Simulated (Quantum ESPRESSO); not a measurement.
# CoMo (P-6m2) in Quantum ESPRESSO: single point with PBE

Aim: the single point of CoMo with PBE.

Everything below comes from runs of Quantum ESPRESSO 7.5. Logs are shortened: lines on timing, memory, paths and dates and some standing lists are left out, and cuts for length are marked.

### Step 1. The crystal as given

Symmetry: P-6m2, No. 187, hexagonal system. Conventional cell: a = 2.695 Å, b = 2.695 Å, c = 4.184 Å, α = 90.00°, β = 90.00°, γ = 120.00°. Mo (site symmetry -6m2) is surrounded by 6 Co at 2.61 Å and 6 Mo at 2.69 Å. Around Co (site symmetry -6m2) lie 6 Mo at 2.61 Å and 6 Co at 2.69 Å.

The cell comes from a database or a generator and needn't be the stable form of this composition.

### Step 2. Single point, PBE, collinear spin, ferromagnetic start

Contents of pw.in:

```
&CONTROL
  calculation = 'scf'
  prefix = 'pwscf'
  outdir = './tmp'
  pseudo_dir = './pseudo'
  tprnfor = .true.
  tstress = .true.
  disk_io = 'nowf'
/
&SYSTEM
  ibrav = 0
  nat = 2
  ntyp = 2
  ecutwfc = 60
  ecutrho = 440
  nbnd = 26
  occupations = 'smearing'
  smearing = 'fd'
  degauss = 0.00367493
  nspin = 2
  starting_magnetization(1) = 0.1786
  starting_magnetization(2) = 0.2059
/
&ELECTRONS
  conv_thr = 4d-10
  electron_maxstep = 120
  mixing_beta = 0.3
/
ATOMIC_SPECIES
Mo    95.9500 Mo_ONCV_PBE-1.0.oncvpsp.upf
Co    58.9332 Co_pbe_v1.2.uspp.F.UPF
CELL_PARAMETERS angstrom
   2.6949279053    0.0000000000    0.0000000000
  -1.3474639526    2.3338760273    0.0000000000
   0.0000000000    0.0000000000    4.1836180000
ATOMIC_POSITIONS crystal
Mo     0.3333333333    0.6666666667    0.0000000000
Co     0.6666666667    0.3333333333    0.5000000000
K_POINTS automatic
11 11 7 0 0 0
```

Potentials or basis: SSSP 1.3 efficiency PBE.

Launch:

```bash
$ OMP_NUM_THREADS=1 pw.x -in pw.in > pw.out
```

pw.out:

```text
This program is part of the open-source Quantum ESPRESSO suite
     for quantum simulation of materials; please cite
[... 9 lines left out ...]
     --------------------
     sticks:   dense  smooth     PW     G-vecs:    dense   smooth      PW
     Sum         769     433    127                27593    11223    1911

     Using Slab Decomposition

     bravais-lattice index     =            0
     lattice parameter (alat)  =       5.0927  a.u.
     unit-cell volume          =     177.5716 (a.u.)^3
     number of atoms/cell      =            2
     number of atomic types    =            2
     number of electrons       =        31.00
     number of Kohn-Sham states=           26
     kinetic-energy cutoff     =      60.0000  Ry
     charge density cutoff     =     440.0000  Ry
     scf convergence threshold =      4.0E-10
     mixing beta               =       0.3000
     number of iterations used =            8  plain     mixing
     Exchange-correlation= SLA  PW   PBE  PBE
                           (   1   4   3   4   0   0   0)

     celldm(1)=   5.092676  celldm(2)=   0.000000  celldm(3)=   0.000000
     celldm(4)=   0.000000  celldm(5)=   0.000000  celldm(6)=   0.000000

     crystal axes: (cart. coord. in units of alat)
               a(1) = (   1.000000   0.000000   0.000000 )
               a(2) = (  -0.500000   0.866025   0.000000 )
               a(3) = (   0.000000   0.000000   1.552404 )

     reciprocal axes: (cart. coord. in units 2 pi/alat)
               b(1) = (  1.000000  0.577350 -0.000000 )
               b(2) = (  0.000000  1.154701  0.000000 )
               b(3) = (  0.000000 -0.000000  0.644162 )

     PseudoPot. # 1 for Mo read from file:
     Mo_ONCV_PBE-1.0.oncvpsp.upf
     Pseudo is Norm-conserving, Zval = 14.0
     Generated using ONCVPSP code by D. R. Hamann
     Using radial grid of 1526 points,  6 beta functions with:
                l(1) =   0
                l(2) =   0
                l(3) =   1
                l(4) =   1
                l(5) =   2
                l(6) =   2

     PseudoPot. # 2 for Co read from file:
     Co_pbe_v1.2.uspp.F.UPF
     Pseudo is Ultrasoft + core correction, Zval = 17.0
     Generated by new atomic code, or converted to UPF format
     Using radial grid of  863 points,  6 beta functions with:
                l(1) =   0
                l(2) =   0
                l(3) =   1
                l(4) =   1
                l(5) =   2
                l(6) =   2
     Q(r) pseudized with  8 coefficients,  rinner =    1.200   1.200   1.200
                                                       1.200   1.200

     atomic species   valence    mass     pseudopotential
     Mo               14.00    95.95000     Mo( 1.00)
     Co               17.00    58.93320     Co( 1.00)

     Starting magnetic structure
     atomic species   magnetization
     Mo              0.179
     Co              0.206

     12 Sym. Ops. (no inversion) found

   Cartesian axes

     site n.     atom                  positions (alat units)
         1        Mo     tau(   1) = (  -0.0000000   0.5773503   0.0000000  )
         2        Co     tau(   2) = (   0.5000000   0.2886751   0.7762022  )

     number of k points=    64  Fermi-Dirac smearing, width (Ry)=  0.0037
                       cart. coord. in units 2pi/alat
        k(    1) = (   0.0000000   0.0000000   0.0000000), wk =   0.0011806
        k(    2) = (   0.0000000   0.0000000   0.0920231), wk =   0.0023613
        k(    3) = (   0.0000000   0.0000000   0.1840463), wk =   0.0023613
        k(    4) = (   0.0000000   0.0000000   0.2760694), wk =   0.0023613
        k(    5) = (   0.0000000   0.1049728   0.0000000), wk =   0.0070838
        k(    6) = (   0.0000000   0.1049728   0.0920231), wk =   0.0141677
[... 56 lines left out ...]
        k(   63) = (   0.2727273   0.5773503   0.1840463), wk =   0.0141677
        k(   64) = (   0.2727273   0.5773503   0.2760694), wk =   0.0141677

     Dense  grid:    27593 G-vectors     FFT dimensions: (  36,  36,  54)

     Smooth grid:    11223 G-vectors     FFT dimensions: (  25,  25,  40)

     Check: negative core charge=   -0.000022
     Generating pointlists ...
     new r_m :   0.3990 (alat units)  2.0322 (a.u.) for type    1
     new r_m :   0.3990 (alat units)  2.0322 (a.u.) for type    2

     Initial potential from superposition of free atoms

     starting charge      29.9990, renormalised to      31.0000
     Starting wfcs are   23 randomized atomic wfcs +    3 random wfcs

     Self-consistent Calculation

     iteration #  1     ecut=    60.00 Ry     beta= 0.30
     Davidson diagonalization with overlap
     ethr =  1.00E-02,  avg # of iterations =  4.8

     total energy              =    -431.92888051 Ry
     estimated scf accuracy    <       9.72545628 Ry

     total magnetization       =     2.21 Bohr mag/cell
     absolute magnetization    =     2.24 Bohr mag/cell

     iteration #  2     ecut=    60.00 Ry     beta= 0.30
     Davidson diagonalization with overlap
     ethr =  1.00E-02,  avg # of iterations =  2.1

     total energy              =    -434.91938532 Ry
     estimated scf accuracy    <      20.09157951 Ry

     total magnetization       =     0.60 Bohr mag/cell
     absolute magnetization    =     0.62 Bohr mag/cell

     iteration #  3     ecut=    60.00 Ry     beta= 0.30
     Davidson diagonalization with overlap
     ethr =  1.00E-02,  avg # of iterations =  1.7

     total energy              =    -434.61424382 Ry
     estimated scf accuracy    <       3.54726840 Ry

     total magnetization       =     1.02 Bohr mag/cell
     absolute magnetization    =     1.07 Bohr mag/cell

     iteration #  4     ecut=    60.00 Ry     beta= 0.30
     Davidson diagonalization with overlap
     ethr =  1.00E-02,  avg # of iterations =  1.5

     total energy              =    -434.81840196 Ry
     estimated scf accuracy    <      18.11444705 Ry

     total magnetization       =     1.62 Bohr mag/cell
     absolute magnetization    =     1.63 Bohr mag/cell

     iteration #  5     ecut=    60.00 Ry     beta= 0.30
     Davidson diagonalization with overlap
     ethr =  1.00E-02,  avg # of iterations =  1.0

     total energy              =    -435.55502370 Ry
     estimated scf accuracy    <       0.16257940 Ry

     total magnetization       =     1.48 Bohr mag/cell
     absolute magnetization    =     1.56 Bohr mag/cell

     iteration #  6     ecut=    60.00 Ry     beta= 0.30
     Davidson diagonalization with overlap
     ethr =  5.24E-04,  avg # of iterations =  2.0

     total energy              =    -435.54719006 Ry
     estimated scf accuracy    <       0.56821265 Ry

     total magnetization       =     0.87 Bohr mag/cell
     absolute magnetization    =     0.97 Bohr mag/cell

     iteration #  7     ecut=    60.00 Ry     beta= 0.30
     Davidson diagonalization with overlap
     ethr =  5.24E-04,  avg # of iterations =  1.0

     total energy              =    -435.60164382 Ry
     estimated scf accuracy    <       0.11761739 Ry

     total magnetization       =     0.78 Bohr mag/cell
     absolute magnetization    =     1.00 Bohr mag/cell

     iteration #  8     ecut=    60.00 Ry     beta= 0.30
     Davidson diagonalization with overlap
     ethr =  3.79E-04,  avg # of iterations =  1.0

     total energy              =    -435.60359559 Ry
     estimated scf accuracy    <       0.01340882 Ry

     total magnetization       =     0.72 Bohr mag/cell
     absolute magnetization    =     0.96 Bohr mag/cell

     iteration #  9     ecut=    60.00 Ry     beta= 0.30
     Davidson diagonalization with overlap
     ethr =  4.33E-05,  avg # of iterations =  1.1

     total energy              =    -435.60406393 Ry
     estimated scf accuracy    <       0.00125317 Ry

     total magnetization       =     0.63 Bohr mag/cell
     absolute magnetization    =     0.92 Bohr mag/cell

     iteration # 10     ecut=    60.00 Ry     beta= 0.30
     Davidson diagonalization with overlap
     ethr =  4.04E-06,  avg # of iterations =  1.6

     total energy              =    -435.60426939 Ry
     estimated scf accuracy    <       0.00047621 Ry

     total magnetization       =     0.64 Bohr mag/cell
     absolute magnetization    =     0.91 Bohr mag/cell

     iteration # 11     ecut=    60.00 Ry     beta= 0.30
     Davidson diagonalization with overlap
     ethr =  1.54E-06,  avg # of iterations =  1.1

     total energy              =    -435.60426006 Ry
     estimated scf accuracy    <       0.00045897 Ry

     total magnetization       =     0.62 Bohr mag/cell
     absolute magnetization    =     0.89 Bohr mag/cell

     iteration # 12     ecut=    60.00 Ry     beta= 0.30
     Davidson diagonalization with overlap
     ethr =  1.48E-06,  avg # of iterations =  1.1

     total energy              =    -435.60430440 Ry
     estimated scf accuracy    <       0.00004067 Ry

     total magnetization       =     0.61 Bohr mag/cell
     absolute magnetization    =     0.88 Bohr mag/cell

     iteration # 13     ecut=    60.00 Ry     beta= 0.30
     Davidson diagonalization with overlap
     ethr =  1.31E-07,  avg # of iterations =  1.0

     total energy              =    -435.60431769 Ry
     estimated scf accuracy    <       0.00001569 Ry

     total magnetization       =     0.60 Bohr mag/cell
     absolute magnetization    =     0.86 Bohr mag/cell

     iteration # 14     ecut=    60.00 Ry     beta= 0.30
     Davidson diagonalization with overlap
     ethr =  5.06E-08,  avg # of iterations =  1.4

     total energy              =    -435.60432099 Ry
     estimated scf accuracy    <       0.00000644 Ry

     total magnetization       =     0.60 Bohr mag/cell
     absolute magnetization    =     0.84 Bohr mag/cell

     iteration # 15     ecut=    60.00 Ry     beta= 0.30
     Davidson diagonalization with overlap
     ethr =  2.08E-08,  avg # of iterations =  2.0

     total energy              =    -435.60433006 Ry
     estimated scf accuracy    <       0.00000051 Ry

     total magnetization       =     0.59 Bohr mag/cell
     absolute magnetization    =     0.82 Bohr mag/cell

     iteration # 16     ecut=    60.00 Ry     beta= 0.30
     Davidson diagonalization with overlap
     ethr =  1.64E-09,  avg # of iterations =  2.0

     total energy              =    -435.60433144 Ry
     estimated scf accuracy    <       0.00000005 Ry

     total magnetization       =     0.59 Bohr mag/cell
     absolute magnetization    =     0.81 Bohr mag/cell

     iteration # 17     ecut=    60.00 Ry     beta= 0.30
     Davidson diagonalization with overlap
     ethr =  1.49E-10,  avg # of iterations =  2.0

     total energy              =    -435.60433149 Ry
     estimated scf accuracy    <          7.5E-09 Ry

     total magnetization       =     0.59 Bohr mag/cell
     absolute magnetization    =     0.81 Bohr mag/cell

     iteration # 18     ecut=    60.00 Ry     beta= 0.30
     Davidson diagonalization with overlap
     ethr =  2.43E-11,  avg # of iterations =  1.7

     total energy              =    -435.60433150 Ry
     estimated scf accuracy    <          1.4E-09 Ry

     total magnetization       =     0.59 Bohr mag/cell
     absolute magnetization    =     0.81 Bohr mag/cell

     iteration # 19     ecut=    60.00 Ry     beta= 0.30
     Davidson diagonalization with overlap
     ethr =  4.52E-12,  avg # of iterations =  2.0

     Magnetic moment per site  (integrated on atomic sphere of radius R)
     atom   1 (R=0.399)  charge= 11.4612  magn= -0.0563
     atom   2 (R=0.399)  charge= 15.9000  magn=  0.6970

     End of self-consistent calculation

     Number of k-points >= 100: set verbosity='high' to print the bands.

     the Fermi energy is    20.0021 ev

!    total energy              =    -435.60433150 Ry
     estimated scf accuracy    <          1.7E-10 Ry
     smearing contrib. (-TS)   =      -0.00110546 Ry
     internal energy E=F+TS    =    -435.60322603 Ry

     The total energy is F=E-TS. E is the sum of the following terms:
     one-electron contribution =    -189.93102387 Ry
     hartree contribution      =     114.82717817 Ry
     xc contribution           =     -48.31843758 Ry
     ewald contribution        =    -312.18094275 Ry

     total magnetization       =     0.59 Bohr mag/cell
     absolute magnetization    =     0.81 Bohr mag/cell

     convergence has been achieved in  19 iterations

     Forces acting on atoms (cartesian axes, Ry/au):

     atom    1 type  1   force =    -0.00000000   -0.00000000    0.00000000
     atom    2 type  2   force =     0.00000000    0.00000000    0.00000000

     Total force =     0.000000     Total SCF correction =     0.000000

     Computing stress (Cartesian axis) and pressure

          total   stress  (Ry/bohr**3)                   (kbar)     P=       20.10
   0.00007129  -0.00000000   0.00000000           10.49       -0.00        0.00
  -0.00000000   0.00007129   0.00000000           -0.00       10.49        0.00
   0.00000000   0.00000000   0.00026744            0.00        0.00       39.34

=------------------------------------------------------------------------------=
   JOB DONE.
=------------------------------------------------------------------------------=
```

It took 2.8 min on 1 thread of Arm Neoverse N1, shared host; peak memory 0.2 GiB.

Results:

```yaml
Free_energy: -5926.6989 eV
Pressure: 2.0 GPa
Band_gap_on_the_k_mesh: none (metal or under the smearing width)
Net_moment: 0.59 μB per cell
Absolute_moment: 0.81 μB per cell
Site_moments: Mo -0.06; Co +0.70 μB
Valence_electrons_inside_the_program's_atomic_spheres: Mo 11.46; Co 15.90
```

Stress tensor (GPa, compression positive):
```
1.05 0.00 0.00
0.00 1.05 0.00
0.00 0.00 3.93
```
